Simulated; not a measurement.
# TlAgTe2: guest atoms put in, part 3 of 4

The task, for TlAgTe2: relax the crystal and test it as a host for Li.

DFT r2SCAN, scalar-relativistic, plane waves, PAW.

**4. The same system, input altered**

Input file input.yaml:

```yaml
crystal:
  lattice:
    - [-1.8007965968, 1.8007965968, 9.2576822761]
    - [1.8007965968, -1.8007965968, 9.2576822761]
    - [1.8007965968, 1.8007965968, -9.2576822761]
  atoms:
    - { symbol: Tl, position: [0.0, 0.0, 0.0] }
    - { symbol: Ag, position: [0.75, 0.25, 0.5] }
    - { symbol: Te, position: [0.365303867, 0.365303867, 0.0] }
    - { symbol: Te, position: [0.634696133, 0.634696133, 0.0] }
basis:
  ecutwfc: 500
  ecutrho_ratio: 1
kpoints:
  mp_grid: { grid: [12, 12, 12] }
hamiltonian:
  xc: r2scan
scf:
  occupations: { method: gaussian, width: 0.1 }
  max_iter: 60
output:
  forces: true
  eigenvalues: true
  stress: true
```

On the command line:

```bash
> dft run input.yaml --threads 2 --pin off --max-ram 5120MiB --backend cpu --events-out ev --progress --plain --runs-dir out
```

The log of the run, shortened:

```text
Warning: basis.ecutrho_ratio = 1 (ecutrho = 500 eV) is below the records' recommended 2000 eV
settings of this run that can trade accuracy for cost: basis.ecutrho_ratio < 4. Do not mix this run's numbers with those of runs without the same settings; the input reference describes each key
Warning: RAYON_NUM_THREADS=2 ignored (pool sized by the plan → 2); use --threads N
[...]
Pseudopotentials: kind: paw
Pseudopotential: Tl, paw, valence charge 13, recommended cutoff 500 eV (meta_gga), Tl.paw
[...]
  atom   3  Te    -0.00000000     0.00000000    -0.04072143
  atom   4  Te     0.00000000     0.00000000     0.04072143
[...]
--- Stress (GPa, compression-positive) ---
        3.463282       0.000000       0.000000
        0.000000       3.463282       0.000000
        0.000000      -0.000000       3.548941
  P = ⅓ Tr σ = 3.4918 GPa (34.918 kbar)
--- Band table (eV; the first three rows and the last of 163) ---
[...]
settings of this run that can trade accuracy for cost: basis.ecutrho_ratio < 4. Do not mix this run's numbers with those of runs without the same settings; the input reference describes each key
```

It took 16 s on 2 threads of AMD EPYC 9R45 (Zen 5), shared host; peak memory 1 GiB.

**5. Checking the result**

The program finished normally, with warnings (cutoff below recommended). Its log warns: «basis.ecutrho_ratio = 1 (ecutrho = 500 eV) is below the records' recommended 2000 eV»

Look at the input: basis.ecutrho_ratio is 1. The density grid can't hold the products of the orbitals.

The way back: delete basis.ecutrho_ratio (the default then holds).

| run | ending | energy change | pressure (GPa) | gap (eV) | force (eV/Å) | cycles | time |
| --- | --- | --- | --- | --- | --- | --- | --- |
| step 3 | converged | 0 | 0.0 | 0.00 | 0.00 | - | 3.8 min |
| altered | converged | -259.4 meV/atom | 3.5 | 0.00 | 0.04 | 7 | 16 s |

Changing the numerical grids moves the energy by -259.4 meV/atom, and the pressure goes from 0.0 to 3.5 GPa and the largest force goes from 0.00 to 0.04 eV/Å. The log warns that the cutoff is under what these potentials recommend, so the shift holds truncation error.

**6. Next: 2 Li put on empty site 1 in one host cell**

The empty site lies 2.55 Å from the nearest host atom; the cell of 1 host cell is widened for the start only if the site is tight.

The cell holds 1 Tl, 1 Ag, 2 Te, 2 Li: a = 9.911 Å, b = 9.911 Å, c = 9.911 Å, α = 158.38°, β = 158.38°, γ = 30.76°.

**7. Quick check of gap, pressure and forces**

Input file input.yaml:

```yaml
crystal:
  lattice:
    - [-1.8588274334, 1.8588274334, 9.5560119425]
    - [1.8588274334, -1.8588274334, 9.5560119425]
    - [1.8588274334, 1.8588274334, -9.5560119425]
  atoms:
    - { symbol: Tl, position: [1.0, 1.0, 1.0] }
    - { symbol: Ag, position: [0.75, 0.25, 0.5] }
    - { symbol: Te, position: [0.365303867, 0.365303867, 0.0] }
    - { symbol: Te, position: [0.634696133, 0.634696133, 0.0] }
    - { symbol: Li, position: [0.1388888889, 0.1388888889, 0.0] }
    - { symbol: Li, position: [0.8611111111, 0.8611111111, 0.0] }
basis:
  ecutwfc: 500
kpoints:
  mp_grid: { grid: [6, 6, 6] }
hamiltonian:
  xc: r2scan
scf:
  occupations: { method: gaussian, width: 0.1 }
output:
  forces: true
  stress: true
  eigenvalues: true
```

On the command line:

```bash
> dft run input.yaml --threads 2 --pin off --max-ram 5120MiB --backend cpu --events-out ev --progress --plain --runs-dir out
```

The log of the run, shortened:

```text
[...]
SCF converged after 9 iterations
Free energy (F): -33464.542165 eV
[...]
E sigma→0 (E₀):  -33464.536034 eV
Entropy (-TS):   -0.012263 eV (-2.044 meV/atom)
Fermi energy:    9.984903 eV
[...]
--- Forces (eV/Å), atoms counted from 1 ---
  atom   1  Tl    -0.00000000     0.00000000     0.00000000
  atom   2  Ag     0.00000000     0.00000000     0.00000000
  atom   3  Te     0.00000000     0.00000000     0.07180134
  atom   4  Te     0.00000000     0.00000000    -0.07180134
  atom   5  Li     0.00000000    -0.00000000     0.50652580
  atom   6  Li    -0.00000000    -0.00000000    -0.50652580
[...]
--- Stress (GPa, compression-positive) ---
        9.773149       0.000000       0.000000
        0.000000       9.773149      -0.000000
        0.000000      -0.000000       2.238653
  P = ⅓ Tr σ = 7.2617 GPa (72.617 kbar)
--- Band table (eV; the first three rows and the last of 30) ---
[...]
```

It took 6.2 s on 2 threads of AMD EPYC 9R45 (Zen 5), shared host; peak memory 0.77 GiB.

Read-out: pressure 7.3 GPa, largest force 0.51 eV/Å, gap on this mesh none (metal). With stress or forces this large, a rough relaxation on a coarse mesh goes ahead of the careful one.

**8. A loose first relaxation**

Changes to input.yaml since step 7:

```diff
@@ -15,3 +15,3 @@
 kpoints:
-  mp_grid: { grid: [6, 6, 6] }
+  mp_grid: { grid: [8, 8, 8] }
 hamiltonian:
@@ -24 +24,6 @@
   eigenvalues: true
+relax:
+  adjacent_minimum: "off"
+  f_tol: 0.0325
+  max_steps: 70
+  cell: { stress_tol: 0.24 }
```

On the command line:

```bash
> dft run input.yaml --threads 2 --pin off --max-ram 5120MiB --backend cpu --events-out ev --progress --plain --runs-dir out
```

The log of the run, shortened:

```text
Warning: RAYON_NUM_THREADS=2 ignored (pool sized by the plan → 2); use --threads N
[...]
[... 4 set-up lines as earlier in the session ...]
[...]
relax step   4: F+E_penalty+E_count = -33465.59153167 eV  Δ(F+E_penalty+E_count) = -8.333e-2 eV  max|allowed force component| = 2.708e-1 eV/Å  Δτ_max = 0.1509 Å  P = +0.507 GPa  Ω = 154.100 Å³  energy of the carried Pulay correction = -2.965e-3 eV  (7 SCF iters, dr2 threshold 6.00e-7 eV, accepted)
[...]
SCF iter   1: F=—  HF=-33465.498783 eV  |F-HF|=—  |Δ(HF+E_count)|=         —  Δρ=4.05e-3  dr2=6.59e-2  dr2_τ=1.96e-1  ethr=9.18e-5  ⟨swp⟩=1.9  Hψ=12098  notcnv=0
[...]
```

**9. The log goes on: 2 Li put on empty site 1 of 1 host cells, relaxed**

The log, continued:

```text
SCF iter   2: F=—  HF=-33465.614175 eV  |F-HF|=—  |Δ(HF+E_count)|=   1.15e-1  Δρ=2.32e-3  dr2=9.21e-3  dr2_τ=3.85e-4  ethr=9.18e-5  ⟨swp⟩=2.1  Hψ=4724  notcnv=0
SCF iter   3: F=—  HF=-33465.614425 eV  |F-HF|=—  |Δ(HF+E_count)|=   2.50e-4  Δρ=7.35e-4  dr2=1.02e-3  dr2_τ=3.78e-5  ethr=1.32e-5  ⟨swp⟩=2.0  Hψ=2835  notcnv=0
SCF iter   4: F=—  HF=-33465.614518 eV  |F-HF|=—  |Δ(HF+E_count)|=   9.33e-5  Δρ=2.30e-4  dr2=1.21e-4  dr2_τ=6.38e-6  ethr=1.45e-6  ⟨swp⟩=2.0  Hψ=3460  notcnv=0
SCF iter   5: F=—  HF=-33465.614498 eV  |F-HF|=—  |Δ(HF+E_count)|=   2.02e-5  Δρ=8.90e-5  dr2=1.43e-5  dr2_τ=4.67e-7  ethr=1.73e-7  ⟨swp⟩=2.0  Hψ=4517  notcnv=0
SCF iter   6: F=—  HF=-33465.614502 eV  |F-HF|=—  |Δ(HF+E_count)|=   3.83e-6  Δρ=3.33e-5  dr2=1.42e-6  dr2_τ=8.25e-8  ethr=2.04e-8  ⟨swp⟩=2.0  Hψ=4491  notcnv=0
SCF iter   7: F=-33465.614502 eV  HF=-33465.614502 eV  |F-HF|=4.07e-8  |Δ(HF+E_count)|=   4.09e-7  Δρ=7.65e-6  dr2=1.03e-7  dr2_τ=3.97e-9  ethr=8.57e-10  ⟨swp⟩=7.2  Hψ=11559  notcnv=0
SCF 5 converged in 7 iterations: F = -33465.614502 eV  dr2 = 1.03e-7
relax step   5: F+E_penalty+E_count = -33465.61450226 eV  Δ(F+E_penalty+E_count) = -2.297e-2 eV  max|allowed force component| = 1.089e-1 eV/Å  Δτ_max = 0.1206 Å  P = +0.321 GPa  Ω = 152.452 Å³  energy of the carried Pulay correction = -2.759e-3 eV  (7 SCF iters, dr2 threshold 6.00e-7 eV, accepted)
Crystal: 6 atoms, lattice volume = 154.064 Å³
Basis set: ecut = 500 eV, 3927 PW (Γ), FFT grids on a1+a3, a2+a3, a3, exchange–correlation on 120×120×300 points (64 copies of the dense FFT grid, shifted against one another)
iter 1 solved again at ethr=5.79e-6 eV; its pass at ethr=3.10e-3 eV (dr2=4.05e-3 eV) is discarded
SCF iter   1: F=—  HF=-33465.603347 eV  |F-HF|=—  |Δ(HF+E_count)|=         —  Δρ=1.12e-3  dr2=3.73e-3  dr2_τ=1.94e-2  ethr=5.79e-6  ⟨swp⟩=2.0  Hψ=11696  notcnv=0
preconditioner: auto → Resta (q_TF=auto, 2.392 Å⁻¹)  ε∞=4.2  [insulator: Δε(μ)=0.801 eV  Ē_g=10.334 eV  σ=0.100 eV  W_gap=1.00  n_scr=42 (ndim 8)  ℏωp=18.4 eV  f_vac=0.011  D(μ)=0.00/eV (n_scr^D=0)  ε∞_Penn≈4.2]
SCF iter   2: F=—  HF=-33465.620955 eV  |F-HF|=—  |Δ(HF+E_count)|=   1.76e-2  Δρ=6.28e-4  dr2=3.82e-4  dr2_τ=1.56e-5  ethr=5.33e-6  ⟨swp⟩=2.0  Hψ=4388  notcnv=0
SCF iter   3: F=—  HF=-33465.621031 eV  |F-HF|=—  |Δ(HF+E_count)|=   7.58e-5  Δρ=2.47e-4  dr2=6.39e-5  dr2_τ=3.86e-6  ethr=5.46e-7  ⟨swp⟩=2.0  Hψ=3440  notcnv=0
SCF iter   4: F=—  HF=-33465.621040 eV  |F-HF|=—  |Δ(HF+E_count)|=   9.35e-6  Δρ=9.19e-5  dr2=1.07e-5  dr2_τ=7.23e-7  ethr=9.12e-8  ⟨swp⟩=2.0  Hψ=4385  notcnv=0
SCF iter   5: F=—  HF=-33465.621042 eV  |F-HF|=—  |Δ(HF+E_count)|=   1.98e-6  Δρ=2.11e-5  dr2=8.17e-7  dr2_τ=2.72e-8  ethr=1.52e-8  ⟨swp⟩=2.0  Hψ=4075  notcnv=0
SCF iter   6: F=-33465.621042 eV  HF=-33465.621042 eV  |F-HF|=2.34e-8  |Δ(HF+E_count)|=   4.12e-7  Δρ=4.21e-6  dr2=3.36e-8  dr2_τ=2.80e-9  ethr=8.57e-10  ⟨swp⟩=6.7  Hψ=10829  notcnv=0
SCF 6 converged in 6 iterations: F = -33465.621042 eV  dr2 = 3.36e-8
relax step   6: F+E_penalty+E_count = -33465.62104247 eV  Δ(F+E_penalty+E_count) = -6.540e-3 eV  max|allowed force component| = 9.242e-3 eV/Å  Δτ_max = 0.0324 Å  P = +0.120 GPa  Ω = 154.064 Å³  energy of the carried Pulay correction = -2.960e-3 eV  (6 SCF iters, dr2 threshold 6.00e-7 eV, accepted)
Basis set: ecut = 500 eV, 3927 PW (Γ), FFT grids on a1+a3, a2+a3, a3, exchange–correlation on 128×128×288 points (64 copies of the dense FFT grid, shifted against one another)
[... 1 set-up line as earlier in the session ...]
iter 1 solved again at ethr=2.93e-7 eV; its pass at ethr=3.10e-3 eV (dr2=2.05e-4 eV) is discarded
SCF iter   1: F=—  HF=-33465.624777 eV  |F-HF|=—  |Δ(HF+E_count)|=         —  Δρ=5.30e-4  dr2=3.82e-5  dr2_τ=1.96e-4  ethr=2.93e-7  ⟨swp⟩=3.7  Hψ=16179  notcnv=0
preconditioner: auto → Resta (q_TF=auto, 2.392 Å⁻¹)  ε∞=4.2  [insulator: Δε(μ)=0.779 eV  Ē_g=10.341 eV  σ=0.100 eV  W_gap=1.00  n_scr=42 (ndim 8)  ℏωp=18.4 eV  f_vac=0.010  D(μ)=0.00/eV (n_scr^D=0)  ε∞_Penn≈4.2]
SCF iter   2: F=—  HF=-33465.626816 eV  |F-HF|=—  |Δ(HF+E_count)|=   2.04e-3  Δρ=2.65e-4  dr2=8.74e-6  dr2_τ=3.01e-5  ethr=5.46e-8  ⟨swp⟩=2.0  Hψ=4543  notcnv=0
SCF iter   3: F=—  HF=-33465.627382 eV  |F-HF|=—  |Δ(HF+E_count)|=   5.65e-4  Δρ=4.96e-5  dr2=1.08e-6  dr2_τ=8.52e-7  ethr=1.25e-8  ⟨swp⟩=2.0  Hψ=4307  notcnv=0
SCF iter   4: F=—  HF=-33465.627400 eV  |F-HF|=—  |Δ(HF+E_count)|=   1.83e-5  Δρ=7.24e-6  dr2=7.21e-8  dr2_τ=6.65e-9  ethr=1.54e-9  ⟨swp⟩=2.0  Hψ=4484  notcnv=0
SCF iter   5: F=—  HF=-33465.627400 eV  |F-HF|=—  |Δ(HF+E_count)|=   4.77e-8  Δρ=1.86e-6  dr2=6.04e-9  dr2_τ=8.11e-10  ethr=1.03e-10  ⟨swp⟩=2.0  Hψ=3304  notcnv=0
SCF iter   6: F=-33465.627400 eV  HF=-33465.627400 eV  |F-HF|=1.02e-10  |Δ(HF+E_count)|=   1.24e-8  Δρ=5.64e-7  dr2=8.42e-10  dr2_τ=1.08e-11  ethr=1.97e-12  ⟨swp⟩=6.3  Hψ=9780  notcnv=0
SCF 7 converged in 6 iterations: F = -33465.627400 eV  dr2 = 8.42e-10
relax step   7: F+E_penalty+E_count = -33465.62739996 eV  Δ(F+E_penalty+E_count) = -6.357e-3 eV  max|allowed force component| = 9.305e-3 eV/Å  Δτ_max = 0.0000 Å  P = +0.126 GPa  Ω = 154.064 Å³  stress off target by 1.65e-1 GPa  SCF on the basis re-selected at this cell (its energy is not comparable with the rows above)  (6 SCF iters)
basis re-selected at this cell: Δ(F+E_penalty+E_count) = -6.357e-3 eV, ΔP = +0.007 GPa vs the last step (what re-selecting the basis moved, of the pressure what is left beyond the Pulay correction that the steps carried, after the strain that the cell walked since its last selection, with what the two solves' SCF thresholds leave and, on support functions, any second-order correction that the steps lacked; it is no measure of the basis error at this ecutwfc). The dense FFT grid was sized anew with the basis: this SCF ran on 32×32×72 points, the steps before it on 30×30×75, so part of this shift can come from that change (see relax.cell in the input reference). This SCF's stress stands 1.65e-1 GPa from its target on what of the cell is left free (relax.cell.stress_tol is 2.40e-1 GPa) and its largest allowed force component is 9.31e-3 eV/Å (relax.f_tol is 3.25e-2 eV/Å): within both
SCF converged after 6 iterations
Free energy (F): -33465.627400 eV
Harris-Foulkes:  -33465.627400 eV  (|F-HF|=1.02e-10)
Internal energy: -33465.627400 eV  (E = F + TS)
E sigma→0 (E₀):  -33465.627400 eV
Fermi energy:    7.859541 eV
--- Per-component energies (eV) ---
  E_band       = -1188.549355
  E_kinetic    = 1265.817352
  E_local      = -8002.167470  (includes V_loc(G=0)·N_el)
  E_nonlocal   = -287.274396
  E_hartree    = 3991.721354
  E_xc         = -648.864745
  E_vxc        = -673.914603  (∫ρ·V_xc dr)
  E_paw        = -23530.424127  (= ΣΔE_a)
  E_vpaw       = -1521.410618  (= ΣTr[D̂ρ^β])
  E_aug_tail   = -0.000198  (compensation charges beyond the density's cutoff)
  E_vtau       = 46.958248  (kinetic-family band-sum trace: ∫τ·v_τ [+ j·A + Jᵃ·Aᵃ] dr)
  E_ewald      = -6255.535329
  E_core_change = 1.100161  (= ΣΔE_core)
  E_smearing   = -0.000000  (= −TS)
  E_closure    = 0.000000  (closes the sum)
  Σ components = -33465.627400   (vs F -33465.627400, Δ=0.00e0)
--- Forces (eV/Å), atoms counted from 1 ---
  atom   1  Tl     0.00000000     0.00000000     0.00000000
  atom   2  Ag     0.00000000     0.00000000     0.00000000
  atom   3  Te    -0.00000000     0.00000000    -0.00310433
  atom   4  Te     0.00000000    -0.00000000     0.00310433
  atom   5  Li    -0.00000000     0.00000000    -0.00930544
  atom   6  Li    -0.00000000    -0.00000000     0.00930544
  max |Σ_I F_I| component: 2.65e-17 eV/Å
--- Stress (GPa, compression-positive) ---
        0.165309       0.000000       0.000000
        0.000000       0.165309       0.000000
        0.000000       0.000000       0.048742
  P = ⅓ Tr σ = 0.1265 GPa (1.265 kbar)
--- Band table (eV; the first three rows and the last of 59) ---
  k-point 0: bands = ["-87.0394", "-49.6695", "-49.6695", "-49.6678", "-40.4922", "-40.4917", "-29.4158", "-29.4158", "-29.4109", "-29.4106", "-29.3535", "-29.3535", "-29.3499", "-29.3498", "-29.3326", "-29.3324", "-4.9197", "-4.8260", "-4.7963", "-4.7963", "-4.7218", "-3.9602", "-3.5043", "0.6385", "2.4060", "2.4060", "2.4182", "2.6768", "3.0186", "4.5652", "6.0713", "6.1939", "6.1939", "7.0407", "7.0407", "9.3089", "10.7523", "11.9434", "11.9434", "12.2267", "12.3257", "12.6278"]
  k-point 1: bands = ["-87.0394", "-49.6696", "-49.6696", "-49.6677", "-40.4921", "-40.4917", "-29.4159", "-29.4158", "-29.4106", "-29.4104", "-29.3536", "-29.3535", "-29.3500", "-29.3500", "-29.3322", "-29.3320", "-4.9123", "-4.8118", "-4.8080", "-4.8007", "-4.7309", "-3.8312", "-3.4102", "0.7644", "2.4234", "2.4398", "2.4873", "2.7073", "2.9677", "4.2162", "5.5178", "5.8370", "6.2578", "6.6639", "7.2786", "9.5690", "9.8816", "11.2154", "12.3769", "12.4467", "12.6712", "13.1470"]
  k-point 2: bands = ["-87.0394", "-49.6698", "-49.6698", "-49.6677", "-40.4919", "-40.4917", "-29.4162", "-29.4159", "-29.4100", "-29.4098", "-29.3538", "-29.3537", "-29.3504", "-29.3503", "-29.3311", "-29.3310", "-4.8957", "-4.8313", "-4.8115", "-4.7632", "-4.7596", "-3.4902", "-3.1981", "1.0769", "2.4954", "2.5052", "2.6673", "2.7314", "2.8904", "3.7946", "4.8778", "5.2856", "5.3695", "6.5726", "6.7280", "9.4737", "9.6754", "10.1201", "11.4476", "12.0139", "12.0191", "13.4414"]
  k-point 58: bands = ["-87.0394", "-49.6695", "-49.6695", "-49.6678", "-40.4922", "-40.4917", "-29.4158", "-29.4158", "-29.4107", "-29.4107", "-29.3535", "-29.3535", "-29.3499", "-29.3498", "-29.3326", "-29.3324", "-4.9188", "-4.8260", "-4.7963", "-4.7963", "-4.7218", "-3.8288", "-3.6729", "0.8199", "2.4112", "2.4112", "2.5314", "2.6167", "3.0186", "3.8855", "6.0141", "6.0141", "6.8574", "7.3411", "7.3411", "8.5853", "11.3487", "11.3487", "11.4963", "11.6151", "12.7443", "12.8873"]
--- Relaxed structure (6 steps of the walk, 6 accepted, 1 SCFs on fresh bases) ---
  F+E_penalty+E_count = -33465.62739996 eV   max|allowed force component| = 9.305e-3 eV/Å   (the final SCF, on the basis selected at the relaxed cell)
  cell:  # Å, volume = 154.0643 Å³
    - [-2.1082720021925248, 2.1082720021925248, 8.665401864436188]
    - [2.1082720021925248, -2.1082720021925248, 8.665401864436188]
    - [2.1082720021925248, 2.1082720021925248, -8.665401864436188]
  atoms:
    - { symbol: Tl, position: [0.9999999999999999, 0.9999999999999999, 1.0] }
    - { symbol: Ag, position: [0.7499999999999998, 0.24999999999999997, 0.49999999999999994] }
    - { symbol: Te, position: [0.36219240936472874, 0.36219240936472874, 1.9468790433700178e-33] }
    - { symbol: Te, position: [0.6378075906352711, 0.6378075906352711, -2.113980483871531e-33] }
    - { symbol: Li, position: [0.16629335997280756, 0.16629335997280756, -1.3397862726357102e-33] }
    - { symbol: Li, position: [0.8337066400271922, 0.8337066400271922, -2.1687356564197112e-33] }
```

Run time: 72 s. Hardware: 2 threads of AMD EPYC 9R45 (Zen 5), shared host; peak memory 0.96 GiB.

The steps of the relaxation:

```csv
step,energy from step 1 (eV/cell),largest force component (eV/Å),pressure (GPa),volume (Å³)
1,0.0000,0.5129,7.32,132.07
2,-0.6330,0.3876,2.07,146.51
3,-0.9501,0.1454,0.35,152.05
4,-1.0334,0.2708,0.51,154.10
5,-1.0564,0.1089,0.32,152.45
6,-1.0630,0.0092,0.12,154.06
7,-1.0693,0.0093,0.13,154.06
```

Step 1 is the start. Step 7 repeats the geometry before on a plane-wave basis chosen anew for that cell, so the energy can jump there without any move; the table keeps such jumps.

| input's cell | before | after | change |
| --- | --- | --- | --- |
| a (Å) | 9.911 | 9.164 | -7.5 % |
| b (Å) | 9.911 | 9.164 | -7.5 % |
| c (Å) | 9.911 | 9.164 | -7.5 % |
| α (°) | 158.38 | 153.40 | -4.98° |
| β (°) | 158.38 | 153.40 | -4.98° |
| γ (°) | 30.76 | 37.97 | +7.21° |
| volume (Å³/atom) | 22.01 | 25.68 | +16.7 % |

The largest move, 0.47 Å, apart from the change of the cell, is shared by several atoms, Li6 among them.

(Part 3 of 4 ends here.)
